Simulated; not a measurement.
# Zr2Ru3: a trial structure relaxed, part 3 of 3

Where does this trial cell of Zr2Ru3 go when cell and atoms are let free?

DFT PBE, scalar-relativistic, plane waves, PAW. Earlier steps stand in the parts before.

## 6. Changed: ecutwfc 22.0 Ry, xc rpbe, dispersion d4

input.yaml reads:

```yaml
crystal:
  lattice:
    - [4.6854986993, 0.0, 0.0]
    - [0.0, 4.6854986993, 0.0]
    - [0.0, 0.0, 4.6854986993]
  atoms:
    - { symbol: Zr, position: [0.5, 0.5, 0.5] }
    - { symbol: Zr, position: [0.0, 0.0, 0.0] }
    - { symbol: Ru, position: [0.5, 0.0, 0.0] }
    - { symbol: Ru, position: [0.0, 0.5, 0.0] }
    - { symbol: Ru, position: [0.0, 0.0, 0.5] }
basis:
  ecutwfc: "22.0 Ry"
kpoints:
  mp_grid: { grid: [8, 8, 8] }
hamiltonian:
  xc: rpbe
  dispersion: d4
scf:
  occupations: { method: gaussian, width: 0.1 }
output:
  forces: true
  eigenvalues: true
  stress: true
relax:
  adjacent_minimum: "off"
  f_tol: 0.01
  max_steps: 80
  cell: { stress_tol: 0.05 }
```

Launch:

```sh
> dft run input.yaml --threads 1 --pin off --max-ram 2048MiB --backend cpu --events-out ev --progress --plain --runs-dir out
```

Standard output (excerpt; [...] marks lines left out):

```text
Warning: basis.ecutwfc = 299.325248705868 eV is below the records' recommended 420 eV, and the density's cutoff is lower with it unless basis.ecutrho_ratio is high enough to keep the records' density cutoff: compare with a run at a higher cutoff
Warning: RAYON_NUM_THREADS=1 ignored (pool sized by the plan → 1); use --threads N
[...]
Pseudopotentials: kind: paw
Pseudopotential: Zr, paw, valence charge 12, recommended cutoff 420 eV (normal), Zr.paw
Pseudopotential: Ru, paw, valence charge 16, recommended cutoff 420 eV (normal), Ru.paw
Functional definition: RPBE
[...]
Crystal: 5 atoms, lattice volume = 102.865 Å³
[...]
WARN: dispersion: an atom stands within reach of a switch of its C6 between two reference coordination numbers of its element: through that C6 alone, e_disp changes by 0.025 eV or more while the distances to its neighbours run over a stretch of 0.05 Å that contains this geometry (sites [...]
  F+E_penalty+E_count = -26037.56560998 eV   max|allowed force component| = 1.199e-29 eV/Å   (the final SCF, on the basis selected at the relaxed cell)
  cell:  # Å, volume = 101.4038 Å³
    - [4.663207884354882, -1.5407439555097887e-33, 1.925929944387236e-34]
    - [-1.6691392851356043e-33, 4.663207884354882, 1.1234591342258875e-33]
    - [-6.419766481290786e-35, 1.1234591342258875e-33, 4.663207884354882]
  atoms:
    - { symbol: Zr, position: [0.5, 0.5, 0.5] }
    - { symbol: Zr, position: [-2.603256792340407e-34, 1.0276013653976352e-34, -2.1922162461841185e-35] }
    - { symbol: Ru, position: [0.5, -2.8087770654195314e-34, 5.4805406154666714e-36] }
    - { symbol: Ru, position: [1.6441621846343421e-34, 0.5, -3.562351400042959e-35] }
    - { symbol: Ru, position: [4.247418976975756e-34, -1.1646148807838668e-34, 0.5] }
```

Run time: 44 s. Hardware: 1 thread of Intel Xeon Platinum 8488C (Sapphire Rapids), shared host; peak memory 0.51 GiB.

| run | ending | energy change | pressure (GPa) | gap (eV) | force (eV/Å) | cycles | time |
| --- | --- | --- | --- | --- | --- | --- | --- |
| step 5 | converged | - | 0.0 | 0.00 | 0.00 | - | 27 s |
| variant | converged | not comparable | 0.0 | 0.00 | 0.00 | - | 44 s |

A change of functional puts the total energy on another scale; the final volume goes from 103.38 to 101.40 Å³. The cutoff and dispersion term changed too. The cutoff is under what these potentials recommend, as the log warns, so basis error is mixed in.

## 7. Summary of results

What follows sums up all 3 parts. Changes of volume or cell count from the first structure of part 1.

| quantity | value |
| --- | --- |
| symmetry at the end (tolerance 0.05 Å) | space group Pm-3m (No. 221) |
| conventional cell | a = 4.693 Å, b = 4.693 Å, c = 4.693 Å, α = 90.00°, β = 90.00°, γ = 90.00° |
| volume | 20.68 Å³/atom |
| energy over the elements | +1.02 eV/atom |
| gap on the mesh | none (metal) |

In words: The space group Pm-3m (No. 221) is kept, and the volume per atom grows by 39.3 % from the first guess. With a positive formation energy it can't be a ground state. No finished test with a distortion of lower symmetry is shown, so the end may be a saddle point. Other magnetic orders were not searched.
